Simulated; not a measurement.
# F on a InAs(111) slab cut from the F-43m phase: a line through an energy map

How does the energy of F on a InAs(111) slab cut from the F-43m phase (4 atoms of substrate and one adsorbate in a 1 × 1 cell) vary with position of F5 along the second surface vector, from above In4, at position of F5 along the first surface vector, from above In4 = 0.000?

The COD entry's cell or inner coordinates are ideal or old and differ from later refinements, so a difference from it is no clean test against experiment.

Method: DFT PBE+D3(BJ), scalar-relativistic, plane waves, PAW.

7 further runs of the same task are left out: 7 set aside as unsound or not needed.

**1. The starting structure**

Symmetry: P3m1, No. 156, trigonal system. The conventional cell has a = 4.322 Å, b = 4.322 Å, c = 21.839 Å, α = 90.00°, β = 90.00°, γ = 120.00°. As (site symmetry 3m) has 3 In at 2.65 Å as nearest neighbours. In (site symmetry 3m) is surrounded by 4 As at 2.65 to 2.85 Å. Around As (site symmetry 3m) lie 4 In at 2.59 to 2.85 Å. In (site symmetry 3m) is surrounded by 3 As at 2.59 Å and 1 F at 3.10 Å. F (site symmetry 3m) has 1 In at 3.10 Å as nearest neighbours.

Coordinates:

```
CELL_PARAMETERS angstrom
4.32207 0.00000 0.00000
-2.16104 3.74302 0.00000
0.00000 0.00000 21.83869
ATOMIC_POSITIONS crystal
As 0.00000 0.00000 0.18316
In 0.33333 0.66667 0.22356
As 0.33333 0.66667 0.35408
In 0.66667 0.33333 0.38641
F 0.66667 0.33333 0.52836
```

This is the geometry of the first run shown, built on a cell relaxed beforehand with the same method.

**2. Plan of the line**

Atoms count from 1 in the order of the input.

F is moved over the surface cell at a fixed height above a rigid substrate; the origin of the map has the adsorbate above In4; the height is held at 3.10 Å.

- position of F5 along the first surface vector, from above In4: 9 values from 0.000 to 0.889, periodic
- position of F5 along the second surface vector, from above In4: 9 values from 0.000 to 0.889, periodic

Nothing else is relaxed. Points are written as (first, second).

The two vectors of the plane (Å): (4.322, 0.000, 0.000); (-2.161, 3.743, 0.000).

**3. The run at (0/9, 0/9) of the map's two axes**

The cell repeats along c, and a dipole correction in the vacuum removes the field between the copies.

input.yaml reads:

```yaml
crystal:
  lattice:
    - [4.3220706682, 0.0, 0.0]
    - [-2.1610353341, 3.7430229956, 0.0]
    - [0.0, 0.0, 21.8386926822]
  atoms:
    - { symbol: As, position: [0.0, 0.0, 0.183161147] }
    - { symbol: In, position: [0.3333333333, 0.6666666667, 0.2235591229] }
    - { symbol: As, position: [0.3333333333, 0.6666666667, 0.3540823938] }
    - { symbol: In, position: [0.6666666667, 0.3333333333, 0.3864101577] }
    - { symbol: F, position: [0.6666666667, 0.3333333333, 0.5283600466] }
basis:
  ecutwfc: 420
kpoints:
  mp_grid: { grid: [6, 6, 1] }
hamiltonian:
  xc: pbe
  pseudopotentials: { kind: paw, paw: { folder: soft_1 } }
  dispersion: d3bj
scf:
  occupations: { method: gaussian, width: 0.1 }
output:
  forces: true
  eigenvalues: true
efield:
  axis: 3
  dipole_correction: true
  ramp_width: 0.04
```

Started as:

```
$ dft run input.yaml --threads 1 --pin off --max-ram 3072MiB --backend cpu --events-out ev --progress --plain --runs-dir out
```

Standard output (excerpt; [...] marks lines left out):

```text
Warning: RAYON_NUM_THREADS=1 ignored (pool sized by the plan → 1); use --threads N
[...]
Pseudopotentials: kind: paw
Pseudopotential: As, paw, valence charge 15, recommended cutoff 420 eV (normal), <dir>
Pseudopotential: In, paw, valence charge 13, recommended cutoff 420 eV (normal), <dir>
Pseudopotential: F, paw, valence charge 7, recommended cutoff 420 eV (normal), <dir>
Functional definition: PBE
[...]
Crystal: 5 atoms, lattice volume = 353.298 Å³
Basis set: ecut = 420 eV, 6943 PW (Γ), exchange–correlation on 60×60×300 points (8 copies of the dense FFT grid, shifted against one another)
Bands: 38, of which v1, the nominal top of the filled ones, is band 32 counted from 1 (31 counted from 0)
Symmetry: 6 space group operations
Space group: P3m1 (ITA 156), of the structure as read, at distance tolerance 7.1e-5 Å
k-points: 7 of 36 (time reversal used)
[...]
SCF iter   1: F=—  HF=-21718.121145 eV  |F-HF|=—  |Δ(HF+E_count)|=         —  Δρ=4.23e-2  dr2=1.55e1  ethr=3.10e-3  p=0.000 e·Å  D=3.23e-8 V/Å  ΔV_dip=-0.00 eV  dr2_dipole=4.67e0  V_vac-E_F(+/−)=6.62/6.62 eV  ⟨swp⟩=7.6  Hψ=1208  notcnv=0
[...]
SCF iter  26: F=-21714.261560 eV  HF=-21714.261560 eV  |F-HF|=2.88e-8  |Δ(HF+E_count)|=   1.11e-8  Δρ=3.05e-6  dr2=8.18e-8  ethr=1.59e-10  p=-0.428 e·Å  D=-2.19e-1 V/Å  ΔV_dip=4.78 eV  dr2_dipole=1.30e-9  V_vac-E_F(+/−)=10.49/5.71 eV  ⟨swp⟩=12.0  Hψ=1390  notcnv=0
[...]
SCF converged after 26 iterations
Free energy (F): -21714.261560 eV
[...]
E sigma→0 (E₀):  -21714.219876 eV
Entropy (-TS):   -0.083369 eV (-16.674 meV/atom)
Fermi energy:    -3.150288 eV
Dipole field:    D = -0.219125 V/Å  (p = -0.427831 e·Å, saw-weighted, corrected)
Work function:   Φ+ = 10.4914 eV   Φ− = 5.7060 eV
Levels:          The Fermi level and band energies are counted from a zero that moves with the ramp; work functions are not
[...]
--- Forces (eV/Å), atoms counted from 1 ---
  atom   1  As     0.00000000     0.00000000    -0.08794554
  atom   2  In     0.00000000    -0.00000000     0.40981713
  atom   3  As     0.00000000    -0.00000000    -0.42904388
  atom   4  In     0.00000000    -0.00000000     1.48796985
  atom   5  F      0.00000000    -0.00000000    -1.38085782
[...]
--- Band table (eV; the first three rows and the last of 7) ---
[...]
```

It took 11 s on 1 thread of Intel Xeon Platinum 8488C (Sapphire Rapids), shared host; peak memory 0.54 GiB.

This gives work function 10.49 eV (top face), 5.71 eV (bottom face); dipole along +c -0.428 e·Å per cell.

**4. Point (0/9, 2/9) of the map's two axes**

input.yaml: that of step 3 with these lines changed.

```diff
@@ -10,3 +10,3 @@
     - { symbol: In, position: [0.6666666667, 0.3333333333, 0.3864101577] }
-    - { symbol: F, position: [0.6666666667, 0.3333333333, 0.5283600466] }
+    - { symbol: F, position: [0.6666666667, 0.5555555556, 0.5283600466] }
 basis:
```

Started as:

```
$ dft run input.yaml --threads 1 --pin off --max-ram 3072MiB --backend cpu --events-out ev --progress --plain --runs-dir out
```

Standard output (excerpt; [...] marks lines left out):

```text
Warning: RAYON_NUM_THREADS=1 ignored (pool sized by the plan → 1); use --threads N
[...]
[... 5 set-up lines as earlier in the session ...]
[...]
Crystal: 5 atoms, lattice volume = 353.298 Å³
Basis set: ecut = 420 eV, 6943 PW (Γ), exchange–correlation on 60×60×300 points (8 copies of the dense FFT grid, shifted against one another)
Bands: 38, of which v1, the nominal top of the filled ones, is band 32 counted from 1 (31 counted from 0)
Symmetry: 1 space group operations
Space group: P1 (ITA 1), of the structure as read, at distance tolerance 7.1e-5 Å
k-points: 20 of 36 (time reversal used)
[...]
SCF iter  25: F=-21714.138455 eV  HF=-21714.138455 eV  |F-HF|=1.12e-7  |Δ(HF+E_count)|=   3.15e-7  Δρ=3.29e-6  dr2=4.67e-8  ethr=1.59e-10  p=-0.423 e·Å  D=-2.17e-1 V/Å  ΔV_dip=4.73 eV  dr2_dipole=1.46e-8  V_vac-E_F(+/−)=10.45/5.71 eV  ⟨swp⟩=12.5  Hψ=4099  notcnv=0
[...]
SCF converged after 25 iterations
Free energy (F): -21714.138455 eV
[...]
E sigma→0 (E₀):  -21714.096077 eV
Entropy (-TS):   -0.084755 eV (-16.951 meV/atom)
Fermi energy:    -3.119370 eV
Dipole field:    D = -0.216936 V/Å  (p = -0.423556 e·Å, saw-weighted, corrected)
Work function:   Φ+ = 10.4477 eV   Φ− = 5.7101 eV
Levels:          The Fermi level and band energies are counted from a zero that moves with the ramp; work functions are not
[...]
--- Forces (eV/Å), atoms counted from 1 ---
  atom   1  As     0.00010510    -0.00021429    -0.07507433
  atom   2  In    -0.00047859     0.00036226     0.36289566
  atom   3  As    -0.01679891     0.01091574    -0.36111501
  atom   4  In    -0.08843887     0.17032121     1.21704035
  atom   5  F      0.10560990    -0.18138672    -1.14377048
[...]
--- Band table (eV; the first three rows and the last of 20) ---
[...]
```

Wall time 28 s (1 thread of Intel Xeon Platinum 8488C (Sapphire Rapids), shared host); peak memory 0.63 GiB.

This gives work function 10.45 eV (top face), 5.71 eV (bottom face); dipole along +c -0.424 e·Å per cell.

**5. Point (0/9, 4/9) of the map's two axes**

input.yaml: that of step 4 with these lines changed.

```diff
@@ -10,3 +10,3 @@
     - { symbol: In, position: [0.6666666667, 0.3333333333, 0.3864101577] }
-    - { symbol: F, position: [0.6666666667, 0.5555555556, 0.5283600466] }
+    - { symbol: F, position: [0.6666666667, 0.7777777778, 0.5283600466] }
 basis:
```

Started as:

```
$ dft run input.yaml --threads 1 --pin off --max-ram 3072MiB --backend cpu --events-out ev --progress --plain --runs-dir out
```

Standard output (excerpt; [...] marks lines left out):

```text
Warning: RAYON_NUM_THREADS=1 ignored (pool sized by the plan → 1); use --threads N
[...]
[... 5 set-up lines as earlier in the session ...]
[...]
Crystal: 5 atoms, lattice volume = 353.298 Å³
Basis set: ecut = 420 eV, 6943 PW (Γ), exchange–correlation on 60×60×300 points (8 copies of the dense FFT grid, shifted against one another)
Bands: 38, of which v1, the nominal top of the filled ones, is band 32 counted from 1 (31 counted from 0)
[... 2 set-up lines as earlier in the session ...]
k-points: 20 of 36 (time reversal used)
[...]
SCF iter  38: F=-21713.978937 eV  HF=-21713.978937 eV  |F-HF|=1.86e-8  |Δ(HF+E_count)|=   3.79e-8  Δρ=2.76e-6  dr2=2.88e-8  ethr=1.59e-10  p=-0.417 e·Å  D=-2.13e-1 V/Å  ΔV_dip=4.66 eV  dr2_dipole=2.62e-9  V_vac-E_F(+/−)=10.38/5.72 eV  ⟨swp⟩=12.2  Hψ=4073  notcnv=0
[...]
SCF converged after 38 iterations
Free energy (F): -21713.978937 eV
[...]
E sigma→0 (E₀):  -21713.935324 eV
Entropy (-TS):   -0.087225 eV (-17.445 meV/atom)
Fermi energy:    -3.073009 eV
Dipole field:    D = -0.213510 V/Å  (p = -0.416866 e·Å, saw-weighted, corrected)
Work function:   Φ+ = 10.3825 eV   Φ− = 5.7197 eV
Levels:          The Fermi level and band energies are counted from a zero that moves with the ramp; work functions are not
[...]
--- Forces (eV/Å), atoms counted from 1 ---
  atom   1  As     0.00281762     0.00134181    -0.05698261
  atom   2  In    -0.00302619    -0.00139031     0.29409747
  atom   3  As    -0.01718657    -0.00330292    -0.25989541
  atom   4  In    -0.01913499     0.06265331     0.84870451
  atom   5  F      0.03652909    -0.05930124    -0.82591859
[...]
--- Band table (eV; the first three rows and the last of 20) ---
[...]
```

It took 38 s on 1 thread of Intel Xeon Platinum 8488C (Sapphire Rapids), shared host; peak memory 0.62 GiB.

From the log: work function 10.38 eV (top face), 5.72 eV (bottom face); dipole along +c -0.417 e·Å per cell.

**6. Grid point (0/9, 6/9) of the map's two axes**

input.yaml: that of step 5 with these lines changed.

```diff
@@ -10,3 +10,3 @@
     - { symbol: In, position: [0.6666666667, 0.3333333333, 0.3864101577] }
-    - { symbol: F, position: [0.6666666667, 0.7777777778, 0.5283600466] }
+    - { symbol: F, position: [0.6666666667, 1.0, 0.5283600466] }
 basis:
```

Started as:

```
$ dft run input.yaml --threads 1 --pin off --max-ram 3072MiB --backend cpu --events-out ev --progress --plain --runs-dir out
```

Standard output (excerpt; [...] marks lines left out):

```text
Warning: RAYON_NUM_THREADS=1 ignored (pool sized by the plan → 1); use --threads N
[...]
[... 5 set-up lines as earlier in the session ...]
[...]
Crystal: 5 atoms, lattice volume = 353.298 Å³
Basis set: ecut = 420 eV, 6943 PW (Γ), exchange–correlation on 60×60×300 points (8 copies of the dense FFT grid, shifted against one another)
Bands: 38, of which v1, the nominal top of the filled ones, is band 32 counted from 1 (31 counted from 0)
[... 2 set-up lines as earlier in the session ...]
k-points: 20 of 36 (time reversal used)
[...]
SCF iter  33: F=-21714.041056 eV  HF=-21714.041056 eV  |F-HF|=5.72e-8  |Δ(HF+E_count)|=   2.76e-7  Δρ=4.91e-6  dr2=3.69e-8  ethr=1.59e-10  p=-0.420 e·Å  D=-2.15e-1 V/Å  ΔV_dip=4.69 eV  dr2_dipole=8.65e-9  V_vac-E_F(+/−)=10.41/5.72 eV  ⟨swp⟩=12.0  Hψ=4130  notcnv=0
[...]
SCF converged after 33 iterations
Free energy (F): -21714.041056 eV
[...]
E sigma→0 (E₀):  -21713.998038 eV
Entropy (-TS):   -0.086036 eV (-17.207 meV/atom)
Fermi energy:    -3.092077 eV
Dipole field:    D = -0.214797 V/Å  (p = -0.419380 e·Å, saw-weighted, corrected)
Work function:   Φ+ = 10.4080 eV   Φ− = 5.7171 eV
Levels:          The Fermi level and band energies are counted from a zero that moves with the ramp; work functions are not
[...]
--- Forces (eV/Å), atoms counted from 1 ---
  atom   1  As     0.00087247     0.00103667    -0.06398314
  atom   2  In    -0.00102266    -0.00139228     0.32185161
  atom   3  As    -0.00498813    -0.01994030    -0.30145817
  atom   4  In     0.09356032    -0.13590375     0.99491624
  atom   5  F     -0.08842108     0.15621216    -0.95131896
[...]
--- Band table (eV; the first three rows and the last of 20) ---
[...]
```

Wall time 34 s (1 thread of Intel Xeon Platinum 8488C (Sapphire Rapids), shared host); peak memory 0.62 GiB.

Read from this run: work function 10.41 eV (top face), 5.72 eV (bottom face); dipole along +c -0.419 e·Å per cell.

**7. Point (0/9, 8/9) of the map's two axes**

input.yaml: that of step 6 with these lines changed.

```diff
@@ -10,3 +10,3 @@
     - { symbol: In, position: [0.6666666667, 0.3333333333, 0.3864101577] }
-    - { symbol: F, position: [0.6666666667, 1.0, 0.5283600466] }
+    - { symbol: F, position: [0.6666666667, 1.2222222222, 0.5283600466] }
 basis:
```

Started as:

```
$ dft run input.yaml --threads 1 --pin off --max-ram 3072MiB --backend cpu --events-out ev --progress --plain --runs-dir out
```

Standard output (excerpt; [...] marks lines left out):

```text
Warning: RAYON_NUM_THREADS=1 ignored (pool sized by the plan → 1); use --threads N
[...]
[... 5 set-up lines as earlier in the session ...]
[...]
Crystal: 5 atoms, lattice volume = 353.298 Å³
Basis set: ecut = 420 eV, 6943 PW (Γ), exchange–correlation on 60×60×300 points (8 copies of the dense FFT grid, shifted against one another)
Bands: 38, of which v1, the nominal top of the filled ones, is band 32 counted from 1 (31 counted from 0)
[... 2 set-up lines as earlier in the session ...]
k-points: 20 of 36 (time reversal used)
[...]
SCF iter  27: F=-21714.226321 eV  HF=-21714.226321 eV  |F-HF|=1.98e-8  |Δ(HF+E_count)|=   3.15e-9  Δρ=4.27e-6  dr2=4.49e-8  ethr=1.59e-10  p=-0.427 e·Å  D=-2.18e-1 V/Å  ΔV_dip=4.77 eV  dr2_dipole=3.51e-10  V_vac-E_F(+/−)=10.48/5.71 eV  ⟨swp⟩=13.8  Hψ=3620  notcnv=0
[...]
SCF converged after 27 iterations
Free energy (F): -21714.226321 eV
[...]
E sigma→0 (E₀):  -21714.184439 eV
Entropy (-TS):   -0.083763 eV (-16.753 meV/atom)
Fermi energy:    -3.141905 eV
Dipole field:    D = -0.218426 V/Å  (p = -0.426465 e·Å, saw-weighted, corrected)
Work function:   Φ+ = 10.4780 eV   Φ− = 5.7079 eV
Levels:          The Fermi level and band energies are counted from a zero that moves with the ramp; work functions are not
[...]
--- Forces (eV/Å), atoms counted from 1 ---
  atom   1  As    -0.00010275    -0.00008070    -0.08440668
  atom   2  In     0.00014298    -0.00014326     0.39690579
  atom   3  As     0.00373370    -0.01216296    -0.41029187
  atom   4  In     0.06615833    -0.10908621     1.41142065
  atom   5  F     -0.06993154     0.12147279    -1.31358055
[...]
--- Band table (eV; the first three rows and the last of 20) ---
[...]
```

It took 29 s on 1 thread of Intel Xeon Platinum 8488C (Sapphire Rapids), shared host; peak memory 0.62 GiB.

This gives work function 10.48 eV (top face), 5.71 eV (bottom face); dipole along +c -0.426 e·Å per cell.

**8. The line in numbers**

| position of F5 along the second surface vector, from above In4 | step | energy (meV) | slope (meV per unit fraction) | dipole moment (e·Å) |
| --- | --- | --- | --- | --- |
| 0.000 | 3 | 0 | 0 | −0.428 |
| 0.111 | – | 35 | 606 | −0.426 |
| 0.222 | 4 | 123 | 907 | −0.424 |
| 0.333 | – | 220 | 776 | −0.419 |
| 0.444 | 5 | 283 | 301 | −0.417 |
| 0.556 | – | 283 | −301 | −0.417 |
| 0.667 | 6 | 220 | −776 | −0.419 |
| 0.778 | – | 123 | −907 | −0.424 |
| 0.889 | 7 | 35 | −606 | −0.426 |

Energies count from the lowest point of the line. Rows without a step come from runs not printed here or follow by symmetry. Slopes come from the forces (and the stress, where the cell changes), not from differences of energies.

Along the line the energy is lowest at 0.000. The highest point computed, at 0.444, lies 283 meV above the lowest. This is one cut through a surface in two coordinates; it holds the lowest point sampled, which need not be a minimum. The host is rigid and the atom is kept to this plane, so wells and barriers of the map are not those of diffusion. Spin polarisation is off in the runs that give these values; a magnetic solution could lie lower.
